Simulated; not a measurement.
# VH2: magnetic order and moments

This session on VH2 sets out to find which magnetic order is lowest.

Program: an electronic-structure code. Level of theory: DFT PBE, scalar-relativistic, plane waves, PAW for the base; runs at other levels say so in their headings and inputs. These are calculated values, not measurements.

1 further run of the same task is left out (set aside as unsound or not needed).

## 1. The system as given

Symmetry: Fm-3m, No. 225, cubic system. Conventional cell: a = 4.271 Å, b = 4.271 Å, c = 4.271 Å, α = 90.00°, β = 90.00°, γ = 90.00°. Around V (site symmetry m-3m) lie 8 H at 1.85 Å. H (site symmetry -43m) is surrounded by 4 V at 1.85 Å.

Coordinates:

```
CELL_PARAMETERS angstrom
0.00000 2.13550 2.13550
2.13550 0.00000 2.13550
2.13550 2.13550 0.00000
ATOMIC_POSITIONS crystal
V 0.00000 0.00000 0.00000
H 0.25000 0.25000 0.25000
H 0.75000 0.75000 0.75000
```

The structure comes from the Crystallography Open Database; it is used as listed.

## 2. The base run, which the others are set against

File input.yaml:

```yaml
crystal:
  lattice:
    - [0.0, 2.1355, 2.1355]
    - [2.1355, 0.0, 2.1355]
    - [2.1355, 2.1355, 0.0]
  atoms:
    - { symbol: V, position: [0.0, 0.0, 0.0] }
    - { symbol: H, position: [0.25, 0.25, 0.25] }
    - { symbol: H, position: [0.75, 0.75, 0.75] }
basis:
  ecutwfc: 420
kpoints:
  mp_grid: { grid: [16, 16, 16] }
hamiltonian:
  xc: pbe
scf:
  occupations: { method: gaussian, width: 0.1 }
output:
  forces: true
  stress: true
  eigenvalues: true
  populations: true
```

It was run beforehand and gave: -981.5885 eV/atom at zero smearing, pressure -6.93 GPa, largest force 0.000 eV/Å, no gap on the mesh, in 6 SCF cycles and 1.7 s.

## 3. Start: large parallel starting moments

Changes to input.yaml since step 2:

```diff
@@ -6,3 +6,3 @@
   atoms:
-    - { symbol: V, position: [0.0, 0.0, 0.0] }
+    - { symbol: V, position: [0.0, 0.0, 0.0], spin: 3.5 }
     - { symbol: H, position: [0.25, 0.25, 0.25] }
@@ -17,2 +17,3 @@
   occupations: { method: gaussian, width: 0.1 }
+  lower_state_search: "off"
 output:
@@ -22 +23,3 @@
   populations: true
+magnetization:
+  spin_polarized: true
```

Started as:

```bash
dft run input.yaml --threads 1 --pin off --max-ram 2560MiB --backend cpu --events-out ev --progress --plain --runs-dir out
```

Output (excerpt; [...] marks lines left out):

```text
Warning: RAYON_NUM_THREADS=1 ignored (pool sized by the plan → 1); use --threads N
[...]
Pseudopotentials: kind: paw
Pseudopotential: V, paw, valence charge 13, recommended cutoff 420 eV (normal), V.paw
Pseudopotential: H, paw, valence charge 1, recommended cutoff 420 eV (normal), H.paw
Functional definition: PBE
[...]
Crystal: 3 atoms, lattice volume = 19.477 Å³
Basis set: ecut = 420 eV, 339 PW (Γ), exchange–correlation on 48×48×48 points (8 copies of the dense FFT grid, shifted against one another)
Bands: 14, of which v1, the nominal top of the filled ones, is band 8 counted from 1 (7 counted from 0)
Symmetry: 48 space group operations
Space group: Fm-3m (ITA 225), of the structure as read, at distance tolerance 2.7e-5 Å
Magnetic group: BNS 225.116 (UNI 1618), of the structure as read, at distance tolerance 2.7e-5 Å
k-points: 145 of 4096
[...]
Starting moments: Σ|m| = 3.5 μB on 1 of 3 sites
[...]
SCF iter   1: F=—  HF=-2944.259427 eV  |F-HF|=—  |Δ(HF+E_count)|=         —  Δρ=1.84e-1 (↑1.84e-1 ↓1.17e-1)  dr2=2.15e0  dr2_m=3.66e0  M=1.636 μB ∫|m|=1.715 μB  β_m=0.30  ethr=3.10e-3  ⟨swp⟩=4.2  Hψ=18577  notcnv=0
[...]
spin-set hold released at iteration 8 (site moments contracting): the magnetisation degrees of freedom join the quasi-Newton model from the next iteration; the mixer history was flushed
[...]
SCF iter  20: F=-2944.769354 eV  HF=-2944.769354 eV  |F-HF|=7.73e-12  |Δ(HF+E_count)|=  3.38e-10  Δρ=2.32e-7 (↑1.27e-7 ↓2.32e-7)  dr2=1.18e-11  dr2_m=1.92e-12  M=0.000 μB ∫|m|=0.000 μB  ethr=1.12e-12  ⟨swp⟩=1.0  Hψ=10826  notcnv=0
WARN: the starting moments were not kept: the SCF closed with an absolute magnetisation of 3.0e-6 μB, where they sum to 3.5 μB in size (1 site). That is at most 0.1 of that sum. Measured as dr2_m measures the in/out step, that magnetisation stands 6.9e-12 eV from none, at or under the [...]
SCF converged after 20 iterations
Magnetization: 0.0000 μB (7.5000 up, 7.5000 down)
Absolute magnetization: 0.0000 μB (∫|ρ↑−ρ↓|, with the PAW one-centre terms)
Spin contamination: 0.0000 ħ² per cell (⟨S²⟩ above its minimum at these occupations)
Per-site moments (μB) at R_I (Å): [(2.1333143414600717e-6, 0.7628763655349383), (3.7092817727764847e-9, 0.7628763655349383), (3.709281784194639e-9, 0.7628763655349383)]
Free energy (F): -2944.769354 eV
[...]
E sigma→0 (E₀):  -2944.765643 eV
Entropy (-TS):   -0.007422 eV (-2.474 meV/atom)
Fermi energy:    13.046701 eV
[...]
--- Forces (eV/Å), atoms counted from 1 ---
  atom   1  V     -0.00000000     0.00000000    -0.00000000
  atom   2  H      0.00000000    -0.00000000     0.00000000
  atom   3  H      0.00000000     0.00000000     0.00000000
[...]
--- Stress (GPa, compression-positive) ---
       -6.931425       0.000000      -0.000000
        0.000000      -6.931425      -0.000000
       -0.000000       0.000000      -6.931425
  P = ⅓ Tr σ = -6.9314 GPa (-69.314 kbar)
--- Band table (eV; the first three rows and the last of 290) ---
  k-point 0 ↑: bands = ["-51.5233", "-25.2211", "-25.2211", "-25.2211", "1.7189", "12.1114", "12.1114", "12.1114", "13.7661", "13.7661", "14.0986", "28.6484", "30.1663", "30.1663"]
[...]
--- Löwdin populations: 3 sites ---
  site symbol       q [e]    m [muB]
     0      V     12.4748     0.0000
     1      H      1.2126    -0.0000
     2      H      1.2126    -0.0000
  spilling = 0.006670 (of n_electrons = 15.000000)
```

Wall time 6.5 s (1 thread of INTEL XEON PLATINUM 8581C at 2.10GHz (Emerald Rapids), shared host); peak memory 0.4 GiB.

Read-out: -981.5885 eV/atom at zero smearing, pressure -6.93 GPa and no gap on the mesh. The moments have vanished. The log warns that the starting moments were lost.

## 4. Magnetic start: antiferromagnetic, doubled cell, propagation vector (0, 0, 1/2)

File input.yaml:

```yaml
crystal:
  lattice:
    - [0.0, 2.1355, 2.1355]
    - [2.1355, 0.0, 2.1355]
    - [4.271, 4.271, 0.0]
  atoms:
    - { symbol: V, position: [0.0, 0.0, 0.0], spin: 2.0 }
    - { symbol: H, position: [0.25, 0.25, 0.125] }
    - { symbol: H, position: [0.75, 0.75, 0.375] }
    - { symbol: V, position: [0.0, 0.0, 0.5], spin: -2.0 }
    - { symbol: H, position: [0.25, 0.25, 0.625] }
    - { symbol: H, position: [0.75, 0.75, 0.875] }
basis:
  ecutwfc: 420
kpoints:
  mp_grid: { grid: [16, 16, 8] }
hamiltonian:
  xc: pbe
scf:
  occupations: { method: gaussian, width: 0.1 }
  lower_state_search: "off"
output:
  forces: true
  stress: true
  eigenvalues: true
  populations: true
  write_density: true
  write_potential: true
  elf: true
  volumetric_format: npy
magnetization:
  spin_polarized: true
```

Started as:

```bash
dft run input.yaml --threads 1 --pin off --max-ram 2560MiB --backend cpu --events-out ev --progress --plain --runs-dir out
```

Output (excerpt; [...] marks lines left out):

```text
Warning: RAYON_NUM_THREADS=1 ignored (pool sized by the plan → 1); use --threads N
[...]
[... 4 set-up lines as earlier in the session ...]
[...]
Crystal: 6 atoms, lattice volume = 38.955 Å³
Basis set: ecut = 420 eV, 731 PW (Γ), exchange–correlation on 48×48×90 points (8 copies of the dense FFT grid, shifted against one another)
Bands: 23, of which v1, the nominal top of the filled ones, is band 15 counted from 1 (14 counted from 0)
Symmetry: 12 space group operations
Space group: R-3m (ITA 166), of the structure as read, at distance tolerance 3.4e-5 Å
Magnetic group: BNS 166.102 (UNI 1332), of the structure as read, at distance tolerance 3.4e-5 Å
k-points: 213 of 2048
[...]
Starting moments: Σ|m| = 4 μB on 2 of 6 sites
Starting magnetic order: antiferromagnet; a translation exchanges its spin sublattices: spin-degenerate at every k-point
[...]
WARN: the starting moments were not kept: the SCF closed with an absolute magnetisation of 5.0e-5 μB, where they sum to 4 μB in size (2 sites). That is at most 0.1 of that sum. Measured as dr2_m measures the in/out step, that magnetisation stands 1.0e-9 eV from none, at or under the [...]
Free energy (F): -5889.538708 eV
[...]
E sigma→0 (E₀):  -5889.531286 eV
Entropy (-TS):   -0.014844 eV (-2.474 meV/atom)
Fermi energy:    13.046699 eV
[...]
--- Forces (eV/Å), atoms counted from 1 ---
  atom   1  V     -0.00000000     0.00000000     0.00000000
  atom   2  H      0.00000466     0.00000466    -0.00000466
  atom   3  H      0.00000413     0.00000413    -0.00000413
  atom   4  V      0.00000000     0.00000000    -0.00000000
  atom   5  H     -0.00000413    -0.00000413     0.00000413
  atom   6  H     -0.00000466    -0.00000466     0.00000466
[...]
--- Stress (GPa, compression-positive) ---
       -6.931409       0.000001      -0.000001
        0.000001      -6.931409      -0.000001
       -0.000001      -0.000001      -6.931409
  P = ⅓ Tr σ = -6.9314 GPa (-69.314 kbar)
--- Band table (eV; the first three rows and the last of 426) ---
[... band rows left out ...]
[...]
--- Löwdin populations: 6 sites ---
  site symbol       q [e]    m [muB]
     0      V     12.4748    -0.0000
     1      H      1.2126     0.0000
     2      H      1.2126    -0.0000
     3      V     12.4748     0.0000
     4      H      1.2126    -0.0000
     5      H      1.2126     0.0000
  spilling = 0.006670 (of n_electrons = 30.000000)
```

Run time: 39 s. Hardware: 1 thread of INTEL XEON PLATINUM 8581C at 2.10GHz (Emerald Rapids), shared host; peak memory 0.6 GiB.

Per atom:

| atom | Löwdin electrons |
| --- | --- |
| V1 | 12.47 |
| H2 | 1.21 |
| H3 | 1.21 |
| V4 | 12.47 |
| H5 | 1.21 |
| H6 | 1.21 |

The Löwdin counts miss 0.20 of the 30 electrons, which the atomic orbitals do not span, so they are no charges.

Density in a lattice plane of the grid's cell (edges 3.02 and 6.04 Å, at 0.000 of the third edge), which holds V.

Ten even steps from ' ' (0.24 e/Å³) to '@' (16.78 e/Å³):
```
****==..            ..--
::::::..                
                        
                        
                        
                        
                        
::                ..::--
**--..            ..==##
@@##--              --##
**##==..            ..--
::--::..                
                        
                        
                        
                        
                        
::                ..::::
**--..            ..==**
@@##--              --##
```
Columns run along the first of these edges and rows up along the second, over one cell in 12 and 20 even steps from the bottom left corner. Atoms in the plane (fractional): V at (0.00, 0.00), V at (0.00, 0.50).

ELF in the same plane.

Ten even steps from '0' (0.14) to '9' (0.75):
```
999610331059
898610475104
123100489720
000001369862
233443234432
026896310000
002798400132
740157401588
995003301699
899401210499
999610330059
788510475104
023100489720
000001369862
223443234433
026896310000
102798400132
840157401689
995013301699
899401210499
```
Columns run along the first of these edges and rows up along the second, over one cell in 12 and 20 even steps from the bottom left corner. Atoms in the plane (fractional): V at (0.00, 0.00), V at (0.00, 0.50).

Both are smooth fields of the valence electrons: close to the nuclei they are not physical.

The highest ELF values outside the cores: 1.00 at H.

This run gives -981.5885 eV/atom at zero smearing, pressure -6.93 GPa and no gap on the mesh. The moments have vanished. The log warns that the starting moments were lost.

## 5. The magnetic starts in order of energy

All runs keep the base geometry. A propagation vector, in units of the reciprocal vectors, doubles the cell. Energies are extrapolated to zero smearing. The moments by site are integrated in spheres around the atoms, sized by the neighbour distance.

| start | ends | energy above the lowest (meV/atom) | site moments (μB) | gap on the mesh (eV) | pressure (GPa) | CPU time |
| --- | --- | --- | --- | --- | --- | --- |
| no spin | non-magnetic (imposed) | 0.00 | none | metal | -6.9 | 1.7 s |
| large parallel starting moments | non-magnetic | 0.00 | none over 0.05 | metal | -6.9 | 6.6 s |
| antiferromagnetic, doubled cell, propagation vector (0, 0, 1/2) | non-magnetic | 0.00 | none over 0.05 | metal | -6.9 | 39 s |

## 6. Magnetic start with r2SCAN: no spin polarisation

File input.yaml:

```yaml
crystal:
  lattice:
    - [0.0, 2.1355, 2.1355]
    - [2.1355, 0.0, 2.1355]
    - [2.1355, 2.1355, 0.0]
  atoms:
    - { symbol: V, position: [0.0, 0.0, 0.0] }
    - { symbol: H, position: [0.25, 0.25, 0.25] }
    - { symbol: H, position: [0.75, 0.75, 0.75] }
basis:
  ecutwfc: 500
kpoints:
  mp_grid: { grid: [16, 16, 16] }
hamiltonian:
  xc: r2scan
scf:
  occupations: { method: gaussian, width: 0.1 }
  lower_state_search: "off"
output:
  forces: true
  stress: true
  eigenvalues: true
```

Started as:

```bash
dft run input.yaml --threads 1 --pin off --max-ram 2560MiB --backend cpu --events-out ev --progress --plain --runs-dir out
```

Output (excerpt; [...] marks lines left out):

```text
Warning: RAYON_NUM_THREADS=1 ignored (pool sized by the plan → 1); use --threads N
[...]
[... 1 set-up line as earlier in the session ...]
Pseudopotential: V, paw, valence charge 13, recommended cutoff 500 eV (meta_gga), V.paw
Pseudopotential: H, paw, valence charge 1, recommended cutoff 500 eV (meta_gga), H.paw
Functional definition: r2SCAN
[...]
Crystal: 3 atoms, lattice volume = 19.477 Å³
Basis set: ecut = 500 eV, 531 PW (Γ), exchange–correlation on 96×96×96 points (64 copies of the dense FFT grid, shifted against one another)
Bands: 12, of which v1, the nominal top of the filled ones, is band 8 counted from 1 (7 counted from 0)
[... 2 set-up lines as earlier in the session ...]
k-points: 145 of 4096
[...]
SCF iter   1: F=-2949.609968 eV  HF=-2949.596354 eV  |F-HF|=1.36e-2  |Δ(HF+E_count)|=         —  Δρ=1.29e-2  dr2=2.32e-2  dr2_τ=2.68e-2  ethr=1.77e-3  ⟨swp⟩=4.2  Hψ=8810  notcnv=0
[...]
SCF iter   6: F=-2949.632266 eV  HF=-2949.632266 eV  |F-HF|=1.68e-9  |Δ(HF+E_count)|=   3.87e-7  Δρ=2.05e-5  dr2=4.25e-8  dr2_τ=3.04e-9  ethr=6.67e-10  ⟨swp⟩=6.0  Hψ=7619  notcnv=0
[...]
SCF converged after 6 iterations
Free energy (F): -2949.632266 eV
[...]
E sigma→0 (E₀):  -2949.628676 eV
Entropy (-TS):   -0.007178 eV (-2.393 meV/atom)
Fermi energy:    13.129551 eV
[...]
--- Forces (eV/Å), atoms counted from 1 ---
  atom   1  V     -0.00000000     0.00000000     0.00000000
  atom   2  H      0.00000000     0.00000000    -0.00000000
  atom   3  H      0.00000000    -0.00000000     0.00000000
[...]
--- Stress (GPa, compression-positive) ---
       -9.740363      -0.000000       0.000000
       -0.000000      -9.740363       0.000000
        0.000000       0.000000      -9.740363
  P = ⅓ Tr σ = -9.7404 GPa (-97.404 kbar)
--- Band table (eV; the first three rows and the last of 145) ---
  k-point 0: bands = ["-54.1592", "-26.7099", "-26.7099", "-26.7099", "1.0928", "12.1684", "12.1684", "12.1684", "13.8581", "13.8581", "13.9559", "29.6642"]
[...]
```

Wall time 2.7 s (1 thread of INTEL XEON PLATINUM 8581C at 2.10GHz (Emerald Rapids), shared host); peak memory 0.44 GiB.

This run gives -983.2096 eV/atom at zero smearing, pressure -9.74 GPa and no gap on the mesh.

[end of part 1 of 2]
